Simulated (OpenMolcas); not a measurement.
# Fe²⁺ among point charges: CASSCF and CASPT2 levels and susceptibility

Aim: the splitting of the states of Fe²⁺ in the field of 6 point charges, its lowest levels with spin-orbit coupling and its magnetic susceptibility.

Method: state-averaged CASSCF and CASPT2, spin-orbit coupling by RASSI with atomic mean-field integrals. Code: OpenMolcas 26.06.

### 1 The system

```
Species                           : Fe²⁺ (iron, Z = 26, 24 electrons)
Basis                             : ANO-RCC-VDZP [5s4p2d1f], 34 functions
Scalar Hamiltonian                : DKH2, point nucleus
Inactive shells                   : 1s 2s 2p 3s 3p
Active space                      : 6 electrons in 5 orbitals (3d)
Some configurations of this space : 3d⁶
Orbitals                          : optimised for each spin and parity, averaged over all roots
```

Outer shells as boxes (Hund's rule):

3d6
```
3d [↑↓][↑ ][↑ ][↑ ][↑ ]
```

The ion sits among 6 point charges of -2 e arranged as an octahedron (Oh), 2.17 Å from the ion.

Each step is its own input file, run in one work folder so that later steps find the files of earlier ones. Labels, J, g values, rates, χT and fits are worked out afterwards by a script from the matrices that RASSI stores. The input lists half of the charges; inversion (Group=XYZ) makes the rest.

### 2 GATEWAY and SEWARD: basis and integrals

Input file a.inp:

```
&GATEWAY
Coord
1

Fe 0.0 0.0 0.0
Basis=ANO-RCC-VDZP
Group=XYZ
NoMove
AngMom=0.0 0.0 0.0
AMFI
XField
3 Angstrom 0
2.170000 0.000000 0.000000 -2.000000
0.000000 2.170000 0.000000 -2.000000
0.000000 0.000000 2.170000 -2.000000
&SEWARD
```

The run is started by

```
$ OMP_NUM_THREADS=1 MOLCAS_MEM=1689 MOLCAS_PROJECT=a pymolcas a.inp > a.log
```

Standard output:

```text
Basis set label: FE.ANO-RCC...5S4P2D1F.

      Electronic valence basis set:
      ------------------
      Associated Effective Charge  26.000000 au
      Associated Actual Charge     26.000000 au
      Nuclear Model: Point charge

      Shell  nPrim  nBasis  Cartesian Spherical Contaminant
         s      21       5        X
         p      15       4        X
         d      10       2                 X
         f       6       1                 X
                  Relativistic Douglas-Kroll-Hess integrals:
                    - DKH order of Hamiltonian: 2
                    - DKH order of Properties : 0
                  Atomic mean-field integrals
```

### 3 Reference wave functions, quintets of even parity, 5 roots

Input file a.inp:

```
&RASSCF
FileOrb=start.orb
Symmetry=1
Spin=5
nActEl=6 0 0
Inactive=3 6
Ras2=5 0
CIRoot=5 5 1
SDav=5
CIMx=300
Iter=120 100
PrWF=0.3
OrbListing=Nothing
MaxOrb=0
>>> COPY $Project.JobIph JOB001
```

start.orb holds the contracted functions of the basis, ordered by shell, or the orbitals of the step before.

Standard output, cut to the lines that bear on the results:

```text
[...]
      Number of active orbitals                  5
[...]
      Spin quantum number                      2.0
[...]
      Active orbitals                            5   0
[...]
      Number of CSFs                             5
      Number of root(s) required                 5
[...]
      Convergence after 10 iterations
[...]
      Natural orbitals and occupation numbers for root  1
      sym 1:   1.000000   1.000000   1.000000   2.000000   1.000000
      Natural orbitals and occupation numbers for root  2
      sym 1:   1.000000   2.000000   1.000000   1.000000   1.000000
      Natural orbitals and occupation numbers for root  3
      sym 1:   1.000000   1.000000   2.000000   1.000000   1.000000
::    RASSCF root number  1 Total energy:  -1276.38256464
::    RASSCF root number  2 Total energy:  -1276.38256464
::    RASSCF root number  3 Total energy:  -1276.38256464
::    RASSCF root number  4 Total energy:  -1276.36127670
::    RASSCF root number  5 Total energy:  -1276.36127670
```

### 4 CASSCF: triplets of even parity, 45 roots

Input file a.inp:

```
&RASSCF
FileOrb=start.orb
Symmetry=1
Spin=3
nActEl=6 0 0
Inactive=3 6
Ras2=5 0
CIRoot=45 45 1
SDav=45
CIMx=300
Iter=120 100
PrWF=0.3
OrbListing=Nothing
MaxOrb=0
>>> COPY $Project.JobIph JOB002
```

The run is started by

```
$ OMP_NUM_THREADS=1 MOLCAS_MEM=1689 MOLCAS_PROJECT=a pymolcas a.inp > a.log
```

Standard output, cut to the lines that bear on the results:

```text
[...]
      Number of active orbitals                  5
[...]
      Spin quantum number                      1.0
[...]
      Active orbitals                            5   0
[...]
      Number of CSFs                            45
      Number of root(s) required                45
[...]
      Convergence after  7 iterations
[...]
      Natural orbitals and occupation numbers for root  1
      sym 1:   1.826249   0.197551   1.824592   1.107554   1.044054
      Natural orbitals and occupation numbers for root  2
      sym 1:   1.107486   1.824656   1.826249   1.044140   0.197468
      Natural orbitals and occupation numbers for root  3
      sym 1:   0.195823   1.826028   1.106113   1.826164   1.045871
::    RASSCF root number  1 Total energy:  -1276.28935632
::    RASSCF root number  2 Total energy:  -1276.28935632
::    RASSCF root number  3 Total energy:  -1276.28935632
[...]
::    RASSCF root number 27 Total energy:  -1276.23712303
::    RASSCF root number 28 Total energy:  -1276.23307979
::    RASSCF root number 29 Total energy:  -1276.23307979
::    RASSCF root number 30 Total energy:  -1276.23307979
```

### 5 Reference wave functions, singlets of even parity, 50 roots

Input file a.inp:

```
&RASSCF
FileOrb=start.orb
Symmetry=1
Spin=1
nActEl=6 0 0
Inactive=3 6
Ras2=5 0
CIRoot=50 50 1
SDav=50
CIMx=300
Iter=120 100
PrWF=0.3
OrbListing=Nothing
MaxOrb=0
>>> COPY $Project.JobIph JOB003
```

The run is started by

```
$ OMP_NUM_THREADS=1 MOLCAS_MEM=1689 MOLCAS_PROJECT=a pymolcas a.inp > a.log
```

Standard output, cut to the lines that bear on the results:

```text
[...]
      Number of active orbitals                  5
[...]
      Spin quantum number                      0.0
[...]
      Active orbitals                            5   0
[...]
      Number of CSFs                            50
      Number of root(s) required                50
[...]
      Convergence after  7 iterations
[...]
      Natural orbitals and occupation numbers for root  1
      sym 1:   1.903084   0.145374   1.903084   1.903084   0.145374
      Natural orbitals and occupation numbers for root  2
      sym 1:   1.935458   1.877586   1.059273   0.945547   0.182135
      Natural orbitals and occupation numbers for root  3
      sym 1:   0.779849   0.347788   1.935970   1.239231   1.697162
::    RASSCF root number  1 Total energy:  -1276.25273358
::    RASSCF root number  2 Total energy:  -1276.24237492
::    RASSCF root number  3 Total energy:  -1276.24237492
[...]
::    RASSCF root number 27 Total energy:  -1276.16564750
::    RASSCF root number 28 Total energy:  -1276.16564750
::    RASSCF root number 29 Total energy:  -1276.14774197
::    RASSCF root number 30 Total energy:  -1276.14345380
```

### 6 RASSI: spin-orbit coupling between the states

Input file a.inp:

```
&RASSI
NrOfJobIphs=3 5 45 50
1 2 3 4 5
1 2 3 4 5 6 7 8 9 10 11 12 13 14 15 16 17 18 19 20 21 22 23 24 25 26 27
28 29 30 31 32 33 34 35 36 37 38 39 40 41 42 43 44 45
1 2 3 4 5 6 7 8 9 10 11 12 13 14 15 16 17 18 19 20 21 22 23 24 25 26 27
28 29 30 31 32 33 34 35 36 37 38 39 40 41 42 43 44 45 46 47 48 49 50
IphNames
JOB001
JOB002
JOB003
EJob
SpinOrbit
DIPRint=1.0
SOCoupling=1000.0
Subsets=2
Property=9
'ANGMOM' 1 'ANGMOM' 2 'ANGMOM' 3 'MLTPL  1' 1 'MLTPL  1' 2 'MLTPL  1' 3
'AMFI' 1 'AMFI' 2 'AMFI' 3
SOProperty=3
'ANGMOM' 1 'ANGMOM' 2 'ANGMOM' 3
```

Standard output:

```text
SPIN-FREE ENERGIES:
  (Shifted by EMIN (a.u.) =      -1276.3825646447)

 SF State       Relative EMIN(au)   Rel lowest level(eV)    D:o, cm**(-1)      L_eff

     1             0.0000000000        0.0000000000              0.0000         2.0
     2             0.0000000000        0.0000000000              0.0000         2.0
     3             0.0000000000        0.0000000000              0.0000         2.0
     4             0.0212879476        0.5792745638           4672.1644         2.0
     5             0.0212879476        0.5792745638           4672.1644         2.0
     6             0.0932083260        2.5363277588          20456.8630         4.4
     7             0.0932083260        2.5363277588          20456.8630         4.4
     8             0.0932083260        2.5363277588          20456.8630         4.4
     9             0.1000896679        2.7235786115          21967.1430         4.8
    10             0.1000896679        2.7235786115          21967.1430         4.8
    11             0.1000896679        2.7235786115          21967.1430         4.8
    12             0.1064176953        2.8957730090          23355.9844         4.4
    13             0.1064176953        2.8957730090          23355.9844         4.4
    14             0.1064176953        2.8957730090          23355.9844         4.4
    15             0.1130752510        3.0769343299          24817.1490         4.9
    16             0.1130752510        3.0769343299          24817.1490         4.9
    17             0.1187123407        3.2303273542          26054.3472         2.8
    18             0.1187123407        3.2303273542          26054.3472         2.8
    19             0.1187123407        3.2303273542          26054.3472         2.8
    20             0.1216136667        3.3092764562          26691.1147         3.8
    21             0.1216136667        3.3092764562          26691.1147         3.8
    22             0.1216136667        3.3092764562          26691.1147         3.8
    23             0.1291330747        3.5138899725          28341.4340         3.0
    51             0.1298310632        3.5328832069          28494.6247         5.1
    25             0.1304301013        3.5491838640          28626.0984         3.9
    26             0.1304301013        3.5491838640          28626.0984         3.9
    24             0.1304301013        3.5491838640          28626.0984         3.9
    28             0.1309144279        3.5623630634          28732.3958         3.5
    29             0.1309144279        3.5623630634          28732.3958         3.5
    27             0.1309144279        3.5623630634          28732.3958         3.5
    31             0.1378433361        3.7509082611          30253.1154         4.1
    30             0.1378433361        3.7509082611          30253.1154         4.1
    52             0.1401897223        3.8147566823          30768.0876         5.5
    53             0.1401897223        3.8147566823          30768.0876         5.5
    54             0.1401897223        3.8147566823          30768.0876         5.5
    32             0.1454416182        3.9576680494          31920.7455         4.0
    33             0.1494848555        4.0676901414          32808.1336         3.6
    34             0.1494848555        4.0676901414          32808.1336         3.6
    35             0.1494848555        4.0676901414          32808.1336         3.6
    55             0.1505916853        4.0978085154          33051.0546         5.9
Eigenvalues of complex Hamiltonian:
   -----------------------------------
  (Shifted by EMIN (a.u.) =      -1276.3825646447)

 SO State       Relative EMIN(au)   Rel lowest level(eV)    D:o, cm**(-1)     J-value

     1            -0.0015847875        0.0000000000              0.0000         2.9
     2            -0.0015847875        0.0000000000              0.0000         3.2
     3            -0.0015847875        0.0000000000              0.0000         3.0
     4            -0.0007315208        0.0232185707            187.2704         2.5
     5            -0.0007315208        0.0232185707            187.2704         2.9
     6            -0.0006508774        0.0254129892            204.9696         2.3
     7            -0.0006508774        0.0254129892            204.9696         2.8
     8            -0.0006508774        0.0254129892            204.9696         2.8
     9             0.0005067128        0.0569126247            459.0313         2.2
    10             0.0007024519        0.0622389564            501.9910         2.0
    11             0.0007024519        0.0622389564            501.9910         2.0
    12             0.0007024519        0.0622389564            501.9910         2.1
    13             0.0008368816        0.0658969756            531.4950         1.6
    14             0.0008368816        0.0658969756            531.4950         2.0
    15             0.0008368816        0.0658969756            531.4950         2.0
    16             0.0212118594        0.6203283641           5003.2857         2.4
    17             0.0212585039        0.6215976262           5013.5230         2.3
    18             0.0212585039        0.6215976262           5013.5230         2.3
    19             0.0212585039        0.6215976262           5013.5230         2.3
    20             0.0213046663        0.6228537704           5023.6545         2.2
    21             0.0213046663        0.6228537704           5023.6545         2.3
    22             0.0213578105        0.6242998969           5035.3182         2.4
    23             0.0213578105        0.6242998969           5035.3182         2.4
    24             0.0213578105        0.6242998969           5035.3182         1.5
    25             0.0214104198        0.6257314678           5046.8646         2.1
    26             0.0922349658        2.5529655467          20591.0558         3.1
    27             0.0922349658        2.5529655467          20591.0558         4.7
    28             0.0923620689        2.5564241966          20618.9517         4.3
    29             0.0923620689        2.5564241966          20618.9517         2.9
    30             0.0923620689        2.5564241966          20618.9517         4.3
    31             0.0937641435        2.5945765914          20926.6715         3.6
    32             0.0937641435        2.5945765914          20926.6715         3.6
    33             0.0937641435        2.5945765914          20926.6715         3.3
    34             0.0937645213        2.5945868723          20926.7544         3.2
    35             0.0993541660        2.7466888523          22153.5396         4.6
    36             0.0996799327        2.7555534144          22225.0371         4.5
    37             0.0996799327        2.7555534144          22225.0371         3.8
    38             0.0996799327        2.7555534144          22225.0371         4.5
    39             0.1000516747        2.7656690316          22306.6251         3.3
    40             0.1000516747        2.7656690317          22306.6251         3.7
    41             0.1000516747        2.7656690317          22306.6251         3.7
Weights of the five most important spin-orbit-free states for each spin-orbit state.

 SO State  Total energy (au)           Spin-free states, spin, and weights
 -------------------------------------------------------------------------------------------------------
    1        -0.001585       2 2.0  0.3794    3 2.0  0.3153    1 2.0  0.3026    4 2.0  0.0013    5 2.0  0.0005
    2        -0.001585       3 2.0  0.3644    2 2.0  0.3187    1 2.0  0.3143    5 2.0  0.0014   23 1.0  0.0005
    3        -0.001585       1 2.0  0.3804    3 2.0  0.3177    2 2.0  0.2993    4 2.0  0.0010    5 2.0  0.0008
    4        -0.000732       3 2.0  0.6556    1 2.0  0.1716    2 2.0  0.1656    4 2.0  0.0031    5 2.0  0.0031
    5        -0.000732       2 2.0  0.4963    1 2.0  0.4903    3 2.0  0.0063    5 2.0  0.0031    4 2.0  0.0031
    6        -0.000651       3 2.0  0.7433    1 2.0  0.1282    2 2.0  0.1237    4 2.0  0.0040   27 1.0  0.0001
    7        -0.000651       2 2.0  0.6897    1 2.0  0.1838    3 2.0  0.1218    5 2.0  0.0030    4 2.0  0.0010
    8        -0.000651       1 2.0  0.6832    2 2.0  0.1819    3 2.0  0.1302    5 2.0  0.0030    4 2.0  0.0010
    9         0.000507       2 2.0  0.3284    3 2.0  0.3284    1 2.0  0.3284    5 2.0  0.0067    4 2.0  0.0067
   10         0.000702       2 2.0  0.3828    3 2.0  0.3759    1 2.0  0.2344    5 2.0  0.0044    4 2.0  0.0015
   11         0.000702       1 2.0  0.3823    3 2.0  0.3763    2 2.0  0.2345    5 2.0  0.0044    4 2.0  0.0015
   12         0.000702       1 2.0  0.3764    2 2.0  0.3759    3 2.0  0.2409    4 2.0  0.0059    7 1.0  0.0002
```

These steps: 76 s of run time, 1 thread of AMD EPYC, shared host.

Spin-free states, with their symmetry labels:

| state | degeneracy | E (cm-1) | free-ion L (%) |
| --- | --- | --- | --- |
| 5T2 | 3 | 0 | D (100) |
| 5E | 2 | 4672 | D (100) |
| 3T1 | 3 | 20457 | H (72) |
| 3T2 | 3 | 21967 | H (86) |
| 3T1 | 3 | 23356 | H (65) |
| 3E | 2 | 24817 | H (88) |
| 3T1 | 3 | 26054 | P (65) |
| 3T2 | 3 | 26691 | G (58) |
| 3A2 | 1 | 28341 | F (100) |
| 1A1 | 1 | 28495 | I (53) |
| 3T1 | 3 | 28626 | F (41) |
| 3T2 | 3 | 28732 | F (57) |
| 3E | 2 | 30253 | G (86) |
| 1T1 | 3 | 30768 | I (70) |
| 3A1 | 1 | 31921 | G (100) |
| 3T1 | 3 | 32808 | G (59) |
| 1T2 | 3 | 33051 | I (96) |
| 1E | 2 | 34833 | G (65) |
| 1A1 | 1 | 35534 | I (45) |
| 1A2 | 1 | 36205 | I (99) |
| 1T2 | 3 | 36346 | I (82) |
| 1T1 | 3 | 36648 | G (70) |
| 3T2 | 3 | 37168 | D (97) |
| 1E | 2 | 38444 | I (63) |

With spin-orbit coupling:

```
E (cm-1)  Degeneracy  Label  2S+1
     0.0           3     T2     5
   187.3           2      E     5
   205.0           3     T1     5
   459.0           1     A1     5
   502.0           3     T1     5
   531.5           3     T2     5
    5003           1     A2     5
    5014           3     T2     5
    5024           2      E     5
    5035           3     T1     5
    5047           1     A1     5
   20591           2      E     3
   20619           3     T2     3
   20927           3     T1     3
   20927           1     A1     3
   22154           1     A2     3
   22225           3     T2     3
   22307           3     T1     3
   22371           2      E     3
   23611           2      E     3
   23619           3     T1     3
   23641           3     T2     3
   23691           1     A1     3
   25081           3     T1     3
```

The table of states holds 24 of 43 computed; the rest, higher up, is left out.

Powder χT (cm³ K/mol): 3.23 at 2 K, 3.27 at 5 K, 3.33 at 10 K, 3.45 at 20 K, 3.81 at 50 K, 4.18 at 100 K, 4.30 at 150 K, 4.31 at 200 K, 4.27 at 250 K, 4.22 at 300 K.

Orbitals of the lowest block (energies include the constant potential of the surroundings):

| shell | space | energy (hartree) | mean occupation | ⟨r²⟩ (bohr²) |
| --- | --- | --- | --- | --- |
| 1s | inactive | -261.4128 | 2.000 | 0.00455 |
| 2s | inactive | -30.1709 | 2.000 | 0.0831 |
| 2p | inactive | -25.2418 | 6.000 | 0.0677 |
| 3s | inactive | -2.0056 | 2.000 | 0.759 |
| 3p | inactive | -0.5205 | 6.000 | 0.874 |
| 3d | RAS2 |  | 6.000 | 1.51 |

[end of part 1 of 2]
